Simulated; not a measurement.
**CH5Cl2InS: one molecule under many settings**

Aim: run CH5Cl2InS under a spread of inputs, and see what each costs and gives.

Computed with an electronic-structure code, Gaussian basis. Level: the settings change from run to run.

## (1) The geometry

An earlier PBE0-D4 in a triple-zeta def2 set relaxation fixed the geometry. In takes a core potential in def2 sets; no spin-orbit term is included.

SMILES `[CH3][In-]([SH2+])([Cl])[Cl]`, 10 atoms, charge 0, spin multiplicity 1.

Atoms are counted from 1 here; the program's logs count them from 0.

Bond lengths: C1–In2 2.130 Å, C1–H6 1.089 Å, C1–H7 1.089 Å, C1–H8 1.090 Å, In2–S3 2.802 Å, In2–Cl4 2.357 Å, In2–Cl5 2.357 Å, S3–H9 1.346 Å, S3–H10 1.346 Å. Angles: In2–C1–H6 109.5°, In2–C1–H7 109.5°, In2–C1–H8 109.1°, H6–C1–H7 110.1°, H6–C1–H8 109.4°, H7–C1–H8 109.3°, C1–In2–S3 107.4°, C1–In2–Cl4 122.8°, C1–In2–Cl5 122.8°, S3–In2–Cl4 90.9°, S3–In2–Cl5 90.8°, Cl4–In2–Cl5 110.2°, In2–S3–H9 87.6°, In2–S3–H10 87.6°, H9–S3–H10 92.9°.

## (2) wB97M-V/def2-SVPD

Options: density fitting with def2-universal-jkfit, high accuracy.

in.yaml

```yaml
crystal:
  periodic: [false, false, false]
  atoms:
    - {symbol: C, position_ang: [-1.858594, -0.314715, 0.510323]}
    - {symbol: In, position_ang: [-0.154720, 0.441184, -0.520540]}
    - {symbol: S, position_ang: [2.115520, -0.697853, 0.663112]}
    - {symbol: Cl, position_ang: [0.509883, -0.349400, -2.639468]}
    - {symbol: Cl, position_ang: [0.700496, 2.607695, -0.157007]}
    - {symbol: H, position_ang: [-1.899149, -1.397460, 0.399032]}
    - {symbol: H, position_ang: [-1.792665, -0.049283, 1.564665]}
    - {symbol: H, position_ang: [-2.758474, 0.126665, 0.082475]}
    - {symbol: H, position_ang: [2.655225, 0.535079, 0.679777]}
    - {symbol: H, position_ang: [2.565479, -0.953114, -0.579469]}
basis:
  gaussian: {orbitals: def2-SVPD, fitting: {mean_field: def2-universal-jkfit}}
hamiltonian: {xc: {name: wB97M-V}}
accuracy: high
```

Started as:

```bash
$ dft run in.yaml --threads 4 --pin off --events-out ev --progress --plain --max-ram 11315MiB
```

Output:

```text
Functional definition: wB97M-V
  name "wB97M-V"
  cite "Mardirossian & Head-Gordon, J. Chem. Phys. 144, 214110 (2016) doi:10.1063/1.4952647"
  cite "Becke, J. Chem. Phys. 107, 8554 (1997) doi:10.1063/1.475007"
  cite "Vydrov & Van Voorhis, J. Chem. Phys. 133, 244103 (2010) doi:10.1063/1.3521275"
  # Of w^i u^j: cxij and so on, Table III.
  parameter omega = 0.3/bohr
  parameter cx = 0.15
  parameter cx01 = 1.007
  parameter cx10 = 0.259
  parameter css00 = 0.443
  parameter css04 = -1.437
  parameter css10 = -4.535
  parameter css20 = -3.390
  parameter css43 = 4.278
  parameter cos00 = 1.000
  parameter cos10 = 1.358
  parameter cos20 = 2.924
  parameter cos21 = -8.812
  parameter cos60 = -1.390
  parameter cos61 = 9.142
  parameter b = 6.0
  parameter c = 0.01
  gx(w, u) = 1 - cx + cx01*u + cx10*w
  gss(w, u) = css00 + css04*u^4 + css10*w + css20*w^2 + css43*w^4*u^3
  gos(w, u) = cos00 + cos10*w + (cos20 + cos21*u)*w^2 + (cos60 + cos61*u)*w^6
  exchange = spin_sum(e_x_unif_sr(omega)*gx(b97_w, b97_u_x)) + cx*exact_x_sr(omega) + exact_x_lr(omega)
  correlation = spin_sum(e_c_pw_mod_same_spin*gss(b97_w, b97_u_same))
      + integral(e_c_pw_mod_opposite_spin*gos(b97_w_opposite, b97_u_opposite)) + vv10(b, c)
767 factors; integrals over basis functions are off by at most 3.3e-1 eV
767 factors; integrals over basis functions are off by at most 6.8e-5 eV
mean field evaluation 1: about -42157.4205 eV, gradient 3.7e1 eV
mean field evaluation 2: about -42159.0715 eV, gradient 2.9e1 eV
mean field evaluation 4: about -42161.0991 eV, gradient 9.4e-1 eV
mean field evaluation 8: about -42161.1104 eV, gradient 1.4e-2 eV
mean field evaluation 16: about -42161.1104 eV, gradient 5.1e-6 eV
mean field -42161.11040847 eV, -1549.3922296843 hartree, gradient 3.9e-8 eV, S^2 0.000000; 0 other end points of the search recorded, 0 dependent functions left out
reference -42161.11041519 eV, -1549.3922299311 hartree; 41, 41 occupied and 132, 132 virtual orbitals, 767 factors
Total energy: -42161.11041519 eV, -1549.3922299311 hartree
```

Run time: 54 s. Hardware: 4 threads of Arm Neoverse V2, shared host; peak memory 1.1 GiB.

## (3) r2SCAN/def2-SVP

Changes to in.yaml since step 2:

```diff
@@ -14,4 +14,3 @@
 basis:
-  gaussian: {orbitals: def2-SVPD, fitting: {mean_field: def2-universal-jkfit}}
-hamiltonian: {xc: {name: wB97M-V}}
-accuracy: high
+  gaussian: {orbitals: def2-SVP}
+hamiltonian: {xc: {name: r2SCAN}}
```

Launched as before.

Output:

```text
Functional definition: r2SCAN
  name "r2SCAN"
  cite "Furness, Kaplan, Ning, Perdew & Sun, J. Phys. Chem. Lett. 11, 8208 (2020) doi:10.1021/acs.jpclett.0c02405"
  cite "Furness, Kaplan, Ning, Perdew & Sun, J. Phys. Chem. Lett. 11, 9248 (2020) doi:10.1021/acs.jpclett.0c03077"
  parent r2scan
  parameter k0 = 0.174
  parameter k1 = 0.065
  parameter a1 = 4.9479
  exchange = r2scan_x(k0 = k0, k1 = k1, a1 = a1)
  correlation = r2scan_c
1359 factors; their error is unknown
mean field evaluation 1: about -42155.9592 eV, gradient 5.4e1 eV
mean field evaluation 2: about -42145.2798 eV, gradient 7.4e1 eV
mean field evaluation 4: about -42163.3877 eV, gradient 4.5e0 eV
mean field evaluation 8: about -42163.4438 eV, gradient 2.6e-1 eV
mean field evaluation 16: about -42163.3874 eV, gradient 1.9e-4 eV
mean field -42163.38737339 eV, -1549.4759066015 hartree, gradient 1.6e-5 eV, S^2 0.000000; 0 other end points of the search recorded, 0 dependent functions left out
reference -42163.38738842 eV, -1549.4759071540 hartree; 41, 41 occupied and 78, 78 virtual orbitals, 1359 factors
Total energy: -42163.38738842 eV, -1549.4759071540 hartree
```

Run time: 3.1 s. Hardware: 4 threads of Arm Neoverse V2, shared host.

## (4) BHLYP/def2-mTZVP

This run has D3(BJ) with three-body dispersion.

Changes to in.yaml since step 3:

```diff
@@ -14,3 +14,3 @@
 basis:
-  gaussian: {orbitals: def2-SVP}
-hamiltonian: {xc: {name: r2SCAN}}
+  gaussian: {orbitals: def2-mTZVP}
+hamiltonian: {xc: {name: BHLYP}, dispersion: d3bjatm}
```

Same command.

Output:

```text
Functional definition: BHLYP
  name "BHLYP"
  cite "Becke, J. Chem. Phys. 98, 1372 (1993) doi:10.1063/1.464304"
  cite "Becke, Phys. Rev. A 38, 3098 (1988) doi:10.1103/PhysRevA.38.3098"
  cite "Lee, Yang & Parr, Phys. Rev. B 37, 785 (1988) doi:10.1103/PhysRevB.37.785"
  parameter a = 0.5
  exchange = (1 - a)*b88_x + a*exact_x
  correlation = lyp_c
1355 factors; integrals over basis functions are off by at most 1.1e-3 eV
mean field evaluation 1: about -42169.1915 eV, gradient 4.7e1 eV
mean field evaluation 2: about -42169.8462 eV, gradient 4.3e1 eV
mean field evaluation 4: about -42174.3780 eV, gradient 1.4e0 eV
mean field evaluation 8: about -42174.3769 eV, gradient 3.3e-2 eV
mean field -42174.37692007 eV, -1549.8797649933 hartree, gradient 6.7e-5 eV, S^2 0.000000; 0 other end points of the search recorded, 0 dependent functions left out
reference -42174.37713948 eV, -1549.8797730562 hartree; 41, 41 occupied and 95, 95 virtual orbitals, 1355 factors
Total energy: -42174.86184843 eV, -1549.8975857817 hartree
```

It took 1.9 s on 4 threads of Arm Neoverse V2, shared host; peak memory 0.36 GiB.

## (5) PBE0-DH/def2-TZVP

Options: the search for lower states set to off.

Changes to in.yaml since step 4:

```diff
@@ -14,3 +14,4 @@
 basis:
-  gaussian: {orbitals: def2-mTZVP}
-hamiltonian: {xc: {name: BHLYP}, dispersion: d3bjatm}
+  gaussian: {orbitals: def2-TZVP}
+hamiltonian: {xc: {name: PBE0-DH}}
+scf: {lower_state_search: off}
```

Same command.

Output:

```text
Functional definition: PBE0-DH
  name "PBE0-DH"
  cite "Brémond & Adamo, J. Chem. Phys. 135, 024106 (2011) doi:10.1063/1.3604569"
  cite "Perdew, Burke & Ernzerhof, Phys. Rev. Lett. 77, 3865 (1996) doi:10.1103/PhysRevLett.77.3865"
  parameter a = 1/2
  parameter c = 1/8
  exchange = (1 - a)*pbe_x + a*exact_x
  correlation = (1 - c)*pbe_c + c*(mp2_os + mp2_ss)
these checks for a lower state are left out or cut short: stability, starts, cluster_reference, orbital_swaps, neighbouring_geometries, increment
1567 factors; integrals over basis functions are off by at most 1.4e-3 eV
mean field evaluation 1: about -42152.5107 eV, gradient 4.5e1 eV
mean field evaluation 2: about -42152.5695 eV, gradient 4.5e1 eV
mean field evaluation 4: about -42157.2155 eV, gradient 4.0e0 eV
mean field evaluation 8: about -42157.2537 eV, gradient 1.8e-1 eV
mean field evaluation 16: about -42157.2538 eV, gradient 8.3e-5 eV
mean field -42157.25384600 eV, -1549.2505036275 hartree, gradient 6.1e-6 eV, S^2 0.000000; 0 other end points of the search recorded, 0 dependent functions left out
20 core orbitals not correlated: weight in the atoms' cores, before any rotation towards them, 1.000 or more for the frozen orbitals, at most 0.000 for the correlated occupied ones
reference -42157.25387402 eV, -1549.2505046572 hartree; 21, 21 occupied and 181, 181 virtual orbitals, 1567 factors
second order -33.87105747 eV of doubles, -0.00000000 eV of singles
Total energy: -42161.48775620 eV, -1549.4060969576 hartree
Checks for a lower state left out: stability, starts, cluster_reference, orbital_swaps, neighbouring_geometries, increment
```

It took 3.7 s on 4 threads of Arm Neoverse V2, shared host; peak memory 0.55 GiB.

## (6) SVWN5/def2-TZVPD

Options: charge -1, multiplicity 2, atoms shaken by 0.08 Å.

in.yaml

```yaml
crystal:
  periodic: [false, false, false]
  atoms:
    - {symbol: C, position_ang: [-1.928465, -0.369418, 0.545502]}
    - {symbol: In, position_ang: [-0.099769, 0.586818, -0.479286]}
    - {symbol: S, position_ang: [1.991762, -0.700975, 0.779564]}
    - {symbol: Cl, position_ang: [0.508957, -0.326793, -2.563026]}
    - {symbol: Cl, position_ang: [0.589532, 2.476105, -0.107066]}
    - {symbol: H, position_ang: [-1.842361, -1.329594, 0.446414]}
    - {symbol: H, position_ang: [-1.755392, -0.191871, 1.567491]}
    - {symbol: H, position_ang: [-2.776889, 0.136328, 0.148558]}
    - {symbol: H, position_ang: [2.647585, 0.335368, 0.747453]}
    - {symbol: H, position_ang: [2.393048, -0.928513, -0.606840]}
basis:
  gaussian: {orbitals: def2-TZVPD}
total_charge: -1
magnetization: {spin_polarized: true, initial_magnetization: 1}
hamiltonian: {xc: {name: SVWN5}}
```

Launched as before.

Output:

```text
Functional definition: SVWN5
  name "SVWN5"
  cite "Dirac, Proc. Camb. Phil. Soc. 26, 376 (1930) doi:10.1017/S0305004100016108"
  cite "Slater, Phys. Rev. 81, 385 (1951) doi:10.1103/PhysRev.81.385"
  cite "Vosko, Wilk & Nusair, Can. J. Phys. 58, 1200 (1980) doi:10.1139/p80-159"
  exchange = slater_x
  correlation = vwn5_c
1713 factors; their error is unknown
mean field evaluation 1: about -42026.8578 eV, gradient 5.1e1 eV
mean field evaluation 2: about -41932.7575 eV, gradient 1.1e2 eV
mean field evaluation 4: about -42036.2078 eV, gradient 2.2e1 eV
mean field evaluation 8: about -42039.7051 eV, gradient 7.6e-1 eV
mean field evaluation 16: about -42039.6791 eV, gradient 3.0e-3 eV
mean field evaluation 32: about -42039.1721 eV, gradient 3.7e0 eV
mean field -42039.67911062 eV, -1544.9297117974 hartree, gradient 2.8e-5 eV, S^2 0.750422; 7 other end points of the search recorded, 0 dependent functions left out
reference -42039.67915122 eV, -1544.9297132894 hartree; 42, 41 occupied and 234, 235 virtual orbitals, 1713 factors
Total energy: -42039.67915122 eV, -1544.9297132894 hartree
```

Run time: 7.5 s. Hardware: 4 threads of Arm Neoverse V2, shared host; peak memory 0.73 GiB.

⟨S²⟩ 0.750.

[end of part 1 of 2]
